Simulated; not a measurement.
# GdNi2 (Fd-3m): probes of nuclei, edges and cores, part 2 of 2

Aim: for GdNi2 (Fd-3m) in the cell below, make these runs: field gradients and densities at the nuclei; the cell as listed in the source.

DFT PBE, scalar-relativistic, plane waves, PAW. Earlier steps stand in the parts before.

## Step 3: The cell as listed in the source

input.yaml

```yaml
crystal:
  lattice:
    - [0.0, 3.5730754009, 3.5730754009]
    - [3.5730754009, 0.0, 3.5730754009]
    - [3.5730754009, 3.5730754009, 0.0]
  atoms:
    - { symbol: Gd, position: [0.0, 0.0, 0.0], spin: 7.65 }
    - { symbol: Gd, position: [0.25, 0.25, 0.25], spin: 7.65 }
    - { symbol: Ni, position: [0.625, 0.625, 0.625], spin: -0.05 }
    - { symbol: Ni, position: [0.125, 0.625, 0.625], spin: -0.05 }
    - { symbol: Ni, position: [0.625, 0.125, 0.625], spin: -0.05 }
    - { symbol: Ni, position: [0.625, 0.625, 0.125], spin: -0.05 }
basis:
  ecutwfc: 420
  ecutrho_ratio: 4
kpoints:
  mp_grid: { grid: [10, 10, 10] }
hamiltonian:
  xc: pbe
scf:
  occupations: { method: gaussian, width: 0.05 }
output:
  forces: true
  stress: true
  eigenvalues: true
  populations: true
  hubbard: { sites: [{ species: Gd, l: f }] }
  efg:
    contact_densities: true
    quadrupole_moments_barn: { Ni: 0.162, Gd: 1.27 }
magnetization:
  spin_polarized: true
```

On the command line:

```
$ dft run input.yaml --threads 4 --pin off --max-ram 10240MiB --backend cpu --events-out ev --progress --plain --runs-dir out
```

The log of the run:

```text
Warning: RAYON_NUM_THREADS=4 ignored (pool sized by the plan → 4); use --threads N
Gd: projections on atomic orbitals take those of the free atom [Kr 4d10] 4f7 5s2 5p6 5d1 6s2, of charge +0.00 (hamiltonian.pseudopotentials.projection_atoms); the dataset's partial waves leave at most 2.5e-4 of an orbital's norm unspanned inside its sphere
Gd: output.efg is read without spin–orbit coupling, which moves field gradients at and beside such atoms by some per cent and up to a factor of two; PAW files take it under magnetization.noncollinear and magnetization.spin_orbit
Engine: dft, x86_64-unknown-linux-gnu
Pseudopotentials: kind: paw
Pseudopotential: Gd, paw, valence charge 18, recommended cutoff 420 eV (normal), Gd.paw
Pseudopotential: Ni, paw, valence charge 18, recommended cutoff 420 eV (normal), Ni.paw
Functional definition: PBE
  parameter kappa = 0.804
  parameter beta = 0.06672455060314922
  exchange = pbe_x(kappa = kappa, mu = beta*pi^2/3)
  correlation = pbe_c(beta = beta)
Crystal: 6 atoms, lattice volume = 91.234 Å³
Basis set: ecut = 420 eV, 1807 PW (Γ), exchange–correlation on 72×72×72 points (8 copies of the dense FFT grid, shifted against one another)
Bands: 75, of which v1, the nominal top of the filled ones, is band 54 counted from 1 (53 counted from 0)
Symmetry: 48 space group operations
Space group: Fd-3m (ITA 227), of the structure as read, at distance tolerance 4.5e-5 Å
Magnetic group: BNS 227.128 (UNI 1630), of the structure as read, at distance tolerance 4.5e-5 Å
k-points: 47 of 1000
Non-local potential: Gd, projectors of the file, l = 0: 3, l = 1: 2, l = 2: 2, l = 3: 3
Non-local potential: Ni, projectors of the file, l = 0: 3, l = 1: 2, l = 2: 3, l = 3: 1
PAW form: soft (Blöchl's): semilocal exchange-correlation on the pseudo side does not see the compensation charge
PAW one-centre angular grid: Gd, 590 points (default); XC on 64 Gauss nodes
PAW one-centre angular grid: Ni, 590 points (default); XC on 64 Gauss nodes
Initial density: superposition of atomic densities (chi_scale 0.1, normalization cell, long waves kept (reshape's long-wave potential 0.00 eV rms))
Starting moments: Σ|m| = 15.5 μB on 6 of 6 sites
Initial wavefunctions: pseudopotential atomic-orbital guess
Functional: x = pbe(κ = 0.804, μ = 0.2195149727645171), c = pbe(β = 0.06672455060314922)
SCF iter   1: F=—  HF=-42029.941240 eV  |F-HF|=—  |Δ(HF+E_count)|=         —  Δρ=1.15e-1 (↑1.15e-1 ↓1.06e-1)  dr2=3.38e1  dr2_m=1.60e-1  M=13.713 μB ∫|m|=14.480 μB  β_m=0.30  ethr=3.10e-3  ⟨swp⟩=5.6  Hψ=22210  notcnv=0  defer=13
Mixer restart at iter 1: flushing history
preconditioner: auto → Kerker (q_TF=auto, 2.806 Å⁻¹)  [metal: Δε(μ)=0.007 eV  Ē_g=8.656 eV  σ=0.050 eV  W_gap=0.08  n_scr=26 (ndim 8)  ℏωp=33.0 eV  f_vac=0.000  D(μ)=8.62/eV (n_scr^D=112)]
spin=Collinear: Kerker preconditioning applied to the charge; magnetization (m = ρ↑ − ρ↓) channel mixes plain (no charge-response kernel on spin).
SCF iter   2: F=—  HF=-42020.473732 eV  |F-HF|=—  |Δ(HF+E_count)|=    9.47e0  Δρ=2.85e-2 (↑2.67e-2 ↓2.85e-2)  dr2=6.96e-1  dr2_m=1.45e-1  M=13.995 μB ∫|m|=14.127 μB  β_m=0.28  ethr=3.10e-3  ⟨swp⟩=3.0  Hψ=15352  notcnv=0  defer=718
SCF iter   3: F=—  HF=-42021.838388 eV  |F-HF|=—  |Δ(HF+E_count)|=    1.36e0  Δρ=2.14e-2 (↑1.59e-2 ↓2.14e-2)  dr2=2.82e-1  dr2_m=1.18e-1  M=13.994 μB ∫|m|=14.129 μB  β_m=0.64  ethr=6.45e-4  ⟨swp⟩=2.9  Hψ=14379  notcnv=0  defer=715
SCF iter   4: F=—  HF=-42025.314201 eV  |F-HF|=—  |Δ(HF+E_count)|=    3.48e0  Δρ=3.39e-2 (↑3.37e-2 ↓3.39e-2)  dr2=3.60e0  dr2_m=3.46e-2  M=14.059 μB ∫|m|=14.152 μB  β_m=0.43  ethr=2.61e-4  ⟨swp⟩=3.0  Hψ=14524  notcnv=0  defer=715  recentre
SCF iter   5: F=—  HF=-42024.930294 eV  |F-HF|=—  |Δ(HF+E_count)|=   3.84e-1  Δρ=1.11e-2 (↑6.29e-3 ↓1.11e-2)  dr2=8.29e-2  dr2_m=4.26e-2  M=13.991 μB ∫|m|=14.263 μB  β_m=0.76  ethr=2.61e-4  ⟨swp⟩=2.6  Hψ=11785  notcnv=0  defer=721
SCF iter   6: F=—  HF=-42025.786898 eV  |F-HF|=—  |Δ(HF+E_count)|=   8.57e-1  Δρ=9.05e-3 (↑5.66e-3 ↓9.05e-3)  dr2=1.02e-1  dr2_m=4.72e-3  M=14.051 μB ∫|m|=14.402 μB  β_m=0.72  ethr=7.67e-5  ⟨swp⟩=3.0  Hψ=15338  notcnv=0  defer=737
SCF iter   7: F=—  HF=-42025.798688 eV  |F-HF|=—  |Δ(HF+E_count)|=   1.18e-2  Δρ=1.82e-3 (↑1.82e-3 ↓8.21e-4)  dr2=6.76e-3  dr2_m=7.63e-4  M=14.052 μB ∫|m|=14.360 μB  β_m=0.78  ethr=7.67e-5  ⟨swp⟩=2.5  Hψ=12233  notcnv=0  defer=737
SCF iter   8: F=—  HF=-42025.798835 eV  |F-HF|=—  |Δ(HF+E_count)|=   1.48e-4  Δρ=1.56e-3 (↑1.56e-3 ↓8.26e-4)  dr2=6.66e-3  dr2_m=1.22e-4  M=14.049 μB ∫|m|=14.334 μB  β_m=0.86  ethr=6.26e-6  ⟨swp⟩=2.3  Hψ=12002  notcnv=0  defer=737
SCF iter   9: F=—  HF=-42025.798484 eV  |F-HF|=—  |Δ(HF+E_count)|=   3.52e-4  Δρ=9.86e-4 (↑9.86e-4 ↓5.16e-4)  dr2=2.08e-3  dr2_m=4.75e-5  M=14.046 μB ∫|m|=14.318 μB  β_m=0.93  ethr=6.16e-6  ⟨swp⟩=1.1  Hψ=7060  notcnv=0  defer=737
SCF iter  10: F=—  HF=-42025.798477 eV  |F-HF|=—  |Δ(HF+E_count)|=   6.37e-6  Δρ=1.67e-4 (↑1.67e-4 ↓5.80e-5)  dr2=3.72e-5  dr2_m=5.80e-6  M=14.044 μB ∫|m|=14.308 μB  β_m=0.97  ethr=1.93e-6  ⟨swp⟩=1.8  Hψ=8311  notcnv=0  defer=737
SCF iter  11: F=—  HF=-42025.798494 eV  |F-HF|=—  |Δ(HF+E_count)|=   1.71e-5  Δρ=7.94e-5 (↑7.94e-5 ↓7.36e-5)  dr2=1.46e-5  dr2_m=3.76e-8  M=14.045 μB ∫|m|=14.309 μB  β_m=0.98  ethr=3.44e-8  ⟨swp⟩=2.0  Hψ=11032  notcnv=0  defer=737
SCF iter  12: F=—  HF=-42025.798495 eV  |F-HF|=—  |Δ(HF+E_count)|=   1.50e-7  Δρ=3.61e-5 (↑3.61e-5 ↓3.12e-5)  dr2=2.99e-6  dr2_m=9.26e-9  M=14.045 μB ∫|m|=14.310 μB  β_m=0.99  ethr=1.35e-8  ⟨swp⟩=1.2  Hψ=7077  notcnv=0  defer=737
SCF iter  13: F=—  HF=-42025.798494 eV  |F-HF|=—  |Δ(HF+E_count)|=   1.29e-7  Δρ=3.16e-6 (↑3.07e-6 ↓3.16e-6)  dr2=2.10e-8  dr2_m=4.11e-10  M=14.045 μB ∫|m|=14.310 μB  β_m=0.98  ethr=2.77e-9  ⟨swp⟩=2.4  Hψ=9800  notcnv=0  defer=737
SCF iter  14: F=-42025.798494 eV  HF=-42025.798494 eV  |F-HF|=1.60e-10  |Δ(HF+E_count)|=  1.16e-10  Δρ=3.50e-7 (↑3.50e-7 ↓2.23e-7)  dr2=1.77e-10  dr2_m=1.29e-11  M=14.045 μB ∫|m|=14.310 μB  ethr=1.95e-11  ⟨swp⟩=8.6  Hψ=30304  notcnv=0
SCF 1 converged in 14 iterations: F = -42025.798494 eV  dr2 = 1.77e-10
SCF converged after 14 iterations
Magnetization: 14.0447 μB (61.0224 up, 46.9776 down)
Absolute magnetization: 14.3101 μB (∫|ρ↑−ρ↓|, with the PAW one-centre terms)
Spin contamination: 0.0929 ħ² per cell (⟨S²⟩ above its minimum at these occupations)
Per-site moments (μB) at R_I (Å): [(6.948739584463915, 1.2220880154072564), (6.948739584463911, 1.2220880154072562), (-0.03049664792725075, 1.042200161337733), (-0.03049664792725224, 1.042200161337733), (-0.03049664792725181, 1.042200161337733), (-0.03049664792725092, 1.042200161337733)]
Free energy (F): -42025.798494 eV
Harris-Foulkes:  -42025.798494 eV  (|F-HF|=1.60e-10)
Internal energy: -42025.795547 eV  (E = F + TS)
E sigma→0 (E₀):  -42025.797021 eV
Entropy (-TS):   -0.002947 eV (-0.491 meV/atom)
Fermi energy:    17.799741 eV
--- Per-component energies (eV) ---
  E_band       = -1003.347997
  E_kinetic    = 1948.942943
  E_local      = -18639.307627  (includes V_loc(G=0)·N_el)
  E_nonlocal   = 3120.740060
  E_hartree    = 7916.021919
  E_xc         = -810.508623
  E_vxc        = -949.672945  (∫ρ·V_xc dr)
  E_paw        = -19421.094733  (= ΣΔE_a)
  E_vpaw       = -2316.097578  (= ΣTr[D̂ρ^β])
  E_aug_tail   = 0.001987  (compensation charges beyond the density's cutoff)
  E_ewald      = -16140.591473
  E_smearing   = -0.002947  (= −TS)
  E_closure    = -0.000000  (closes the sum)
  Σ components = -42025.798494   (vs F -42025.798494, Δ=0.00e0)
--- Forces (eV/Å), atoms counted from 1 ---
  atom   1  Gd     0.00000000    -0.00000000    -0.00000000
  atom   2  Gd     0.00000000    -0.00000000    -0.00000000
  atom   3  Ni     0.00000000    -0.00000000     0.00000000
  atom   4  Ni     0.00000000    -0.00000000    -0.00000000
  atom   5  Ni     0.00000000    -0.00000000    -0.00000000
  atom   6  Ni     0.00000000    -0.00000000     0.00000000
  max |Σ_I F_I| component: 3.70e-17 eV/Å
--- Stress (GPa, compression-positive) ---
        3.176299      -0.000000       0.000000
       -0.000000       3.176299      -0.000000
        0.000000       0.000000       3.176299
  P = ⅓ Tr σ = 3.1763 GPa (31.763 kbar)
--- PAW observables at the nuclei: V_zz in 10²¹ V/m², potentials from the cell's mean, atoms counted from 1 ---
  atom   1  Gd V_zz =    -0.000000   η = 0.0000   by run symmetry: forbidden   C_q = -0.0000 MHz
            electrostatic potential = -11782.091534 V   contact ρ = 3982721.990128 e/Å³   contact ρ_s (e/Å³): all electrons +9.087498, valence +80.163360
  atom   2  Gd V_zz =    -0.000000   η = 0.0000   by run symmetry: forbidden   C_q = -0.0000 MHz
            electrostatic potential = -11782.091534 V   contact ρ = 3982721.990128 e/Å³   contact ρ_s (e/Å³): all electrons +9.087498, valence +80.163360
  atom   3  Ni V_zz =    -3.120316   η = 0.0000   by run symmetry: allowed   C_q = -12.2227 MHz
            electrostatic potential = -3577.099966 V   contact ρ = 130411.703517 e/Å³   contact ρ_s (e/Å³): all electrons -0.568839, valence -0.644723
  atom   4  Ni V_zz =    -3.120316   η = 0.0000   by run symmetry: allowed   C_q = -12.2227 MHz
            electrostatic potential = -3577.099966 V   contact ρ = 130411.703517 e/Å³   contact ρ_s (e/Å³): all electrons -0.568839, valence -0.644723
  atom   5  Ni V_zz =    -3.120316   η = 0.0000   by run symmetry: allowed   C_q = -12.2227 MHz
            electrostatic potential = -3577.099966 V   contact ρ = 130411.703517 e/Å³   contact ρ_s (e/Å³): all electrons -0.568839, valence -0.644723
  atom   6  Ni V_zz =    -3.120316   η = 0.0000   by run symmetry: allowed   C_q = -12.2227 MHz
            electrostatic potential = -3577.099966 V   contact ρ = 130411.703517 e/Å³   contact ρ_s (e/Å³): all electrons -0.568839, valence -0.644723
--- Band table (eV; the first three rows and the last of 94) ---
  k-point 0 ↑: bands = ["-85.2104", "-85.1921", "-85.1921", "-85.1921", "-45.7050", "-45.6308", "-45.6308", "-45.6308", "-45.6082", "-45.6082", "-45.5547", "-45.5547", "-45.5547", "-45.5408", "-45.5408", "-45.5408", "-26.9582", "-26.6956", "-4.7338", "-4.7338", "-4.7338", "-4.0380", "-4.0380", "-4.0380", "10.3894", "13.4745", "13.4745", "13.4745", "13.5167", "13.5896", "13.5896", "13.5896", "13.7347", "13.7347", "13.7347", "13.7523", "13.7661", "13.7661", "13.7661", "14.2061", "14.4332", "14.4332", "14.4332", "15.3007", "15.3007", "15.4315", "15.4315", "15.4315", "16.3397", "16.3397", "16.7330", "16.7330", "16.7330", "16.7862", "16.7862", "16.7862", "16.7988", "16.7988", "17.7084", "17.7084", "17.7084", "17.7396", "17.7396", "17.7396", "18.4949", "19.3784", "19.3784", "19.3784", "23.7249", "23.7249", "25.0604", "25.2386", "25.2386", "25.2386", "27.7647"]
  k-point 1 ↑: bands = ["-85.2100", "-85.1924", "-85.1921", "-85.1921", "-45.7025", "-45.6302", "-45.6297", "-45.6297", "-45.6077", "-45.6077", "-45.5559", "-45.5559", "-45.5547", "-45.5439", "-45.5413", "-45.5413", "-26.9534", "-26.7004", "-4.7426", "-4.7426", "-4.7344", "-4.0406", "-4.0283", "-4.0283", "10.5116", "13.4786", "13.4786", "13.4803", "13.5211", "13.5879", "13.5950", "13.5950", "13.7211", "13.7211", "13.7268", "13.7459", "13.7668", "13.7679", "13.7679", "14.2283", "14.4116", "14.4116", "14.4653", "15.3203", "15.3203", "15.3599", "15.4040", "15.4040", "16.2991", "16.2991", "16.6736", "16.7094", "16.7094", "16.7847", "16.7868", "16.7868", "16.9242", "16.9242", "17.4675", "17.4675", "17.5199", "17.7396", "18.0053", "18.0559", "18.0559", "19.3500", "19.3500", "19.9302", "23.6403", "23.6403", "25.1802", "25.2814", "25.2814", "25.6392", "26.5607"]
  k-point 2 ↑: bands = ["-85.2091", "-85.1934", "-85.1921", "-85.1921", "-45.6959", "-45.6279", "-45.6269", "-45.6269", "-45.6057", "-45.6057", "-45.5598", "-45.5598", "-45.5547", "-45.5530", "-45.5423", "-45.5423", "-26.9399", "-26.7142", "-4.7646", "-4.7646", "-4.7389", "-4.0439", "-4.0039", "-4.0039", "10.8619", "13.4869", "13.4869", "13.4899", "13.5330", "13.5835", "13.6131", "13.6131", "13.6915", "13.6915", "13.6998", "13.7394", "13.7627", "13.7627", "13.7685", "14.2420", "14.3695", "14.3695", "14.5712", "15.1623", "15.3631", "15.3631", "15.3960", "15.3960", "16.2312", "16.2312", "16.4570", "16.5116", "16.5116", "16.7807", "16.7923", "16.7923", "16.9295", "17.0056", "17.0056", "17.6666", "17.6666", "17.6708", "17.7396", "18.3177", "18.3177", "19.2948", "19.2948", "20.6558", "23.4362", "23.4362", "24.8905", "25.4516", "25.4516", "25.5582", "26.3765"]
  k-point 46 ↓: bands = ["-85.2359", "-85.2359", "-85.2267", "-85.2267", "-45.6794", "-45.6794", "-45.6423", "-45.6423", "-45.6240", "-45.6240", "-45.6214", "-45.6214", "-45.6011", "-45.6011", "-45.5873", "-45.5873", "-23.7700", "-23.7700", "-2.8126", "-2.8126", "-2.2015", "-2.2015", "-1.5545", "-1.5545", "13.2554", "13.2554", "14.7849", "14.7849", "15.0649", "15.0649", "15.2661", "15.2661", "15.4975", "15.4975", "15.6446", "15.6446", "15.9102", "15.9102", "16.0034", "16.0034", "16.4284", "16.4284", "16.6198", "16.6198", "17.0120", "17.0120", "17.8708", "17.8708", "18.6231", "18.6231", "18.6617", "18.6617", "18.7226", "18.7226", "18.8148", "18.8148", "18.9462", "18.9462", "18.9591", "18.9591", "18.9886", "18.9886", "19.7811", "19.7811", "20.4482", "20.4482", "21.3984", "21.3984", "22.8327", "22.8327", "23.2850", "23.2850", "26.5941", "26.5941", "27.9124"]
--- Löwdin populations: 6 sites ---
  site symbol       q [e]    m [muB]
     0     Gd     18.2788     7.1005
     1     Gd     18.2788     7.1005
     2     Ni     17.6680    -0.0367
     3     Ni     17.6680    -0.0367
     4     Ni     17.6680    -0.0367
     5     Ni     17.6680    -0.0367
  spilling = 0.007134 (of n_electrons = 108.000000)
--- Occupation matrices: 2 shells (Löwdin-built; ε = 2.00e-2, provisional) ---
  Gd0 f_4F: site group Td (-43m)
  Gd0 f_4F up     Tr n = 6.9881  λ = 0.998 0.998 0.998 0.998 0.998 0.998 0.998  [7× z3 0.14 (T1 0.43) T1(0.43)]
  Gd0 f_4F dn     Tr n = 0.1575  λ = 0.016 0.021 0.021 0.021 0.026 0.026 0.026  [7× z3 0.14 (T1 0.43) T1(0.43)]
  Gd1 f_4F: site group Td (-43m)
  Gd1 f_4F up     Tr n = 6.9881  λ = 0.998 0.998 0.998 0.998 0.998 0.998 0.998  [7× z3 0.14 (T1 0.43) T1(0.43)]
  Gd1 f_4F dn     Tr n = 0.1575  λ = 0.016 0.021 0.021 0.021 0.026 0.026 0.026  [7× z3 0.14 (T1 0.43) T1(0.43)]
  Tr n, λ and their labels are of the run-group-symmetrised matrices; stabiliser: 48 of 96 elements of G0×{1,Θ} (closed), max defect 3.9e-15 at τ = 4.2e-3
```

Run time: 27 s. Hardware: 4 threads of Intel Xeon Platinum 8259CL at 2.50GHz (Skylake/Cascade Lake), shared host; peak memory 0.97 GiB.

Result: volume 15.206 Å³/atom, pressure 3.18 GPa, a metal on this mesh, moments in the atoms' spheres Gd 6.95 μB.

| site | Vzz (10²¹ V/m²) | η | isotope | CQ (MHz) |
| --- | --- | --- | --- | --- |
| Gd1 | 0.000 | 0.00 | 155Gd | 0.00 |
| Gd2 | 0.000 | 0.00 | 155Gd | 0.00 |
| Ni3 | -3.120 | 0.00 | 61Ni | -12.22 |
| Ni4 | -3.120 | 0.00 | 61Ni | -12.22 |
| Ni5 | -3.120 | 0.00 | 61Ni | -12.22 |
| Ni6 | -3.120 | 0.00 | 61Ni | -12.22 |

## Step 4: Results

What follows sums up all 2 parts.

| quantity | value |
| --- | --- |
| largest field gradient | -2.92 × 10²¹ V/m² at Ni3 |
| largest field gradient (listed cell) | -3.12 × 10²¹ V/m² at Ni3 |
| pressure at the listed cell | 3.2 GPa |

At the listed cell this level shows 3.2 GPa: it wants a larger volume, 15.61 against 15.21 Å³/atom. No U acts on the 4f shell, so its levels can lie too near the Fermi level. Spin–orbit coupling is left out, though the cell holds Gd; it splits the 4f levels.
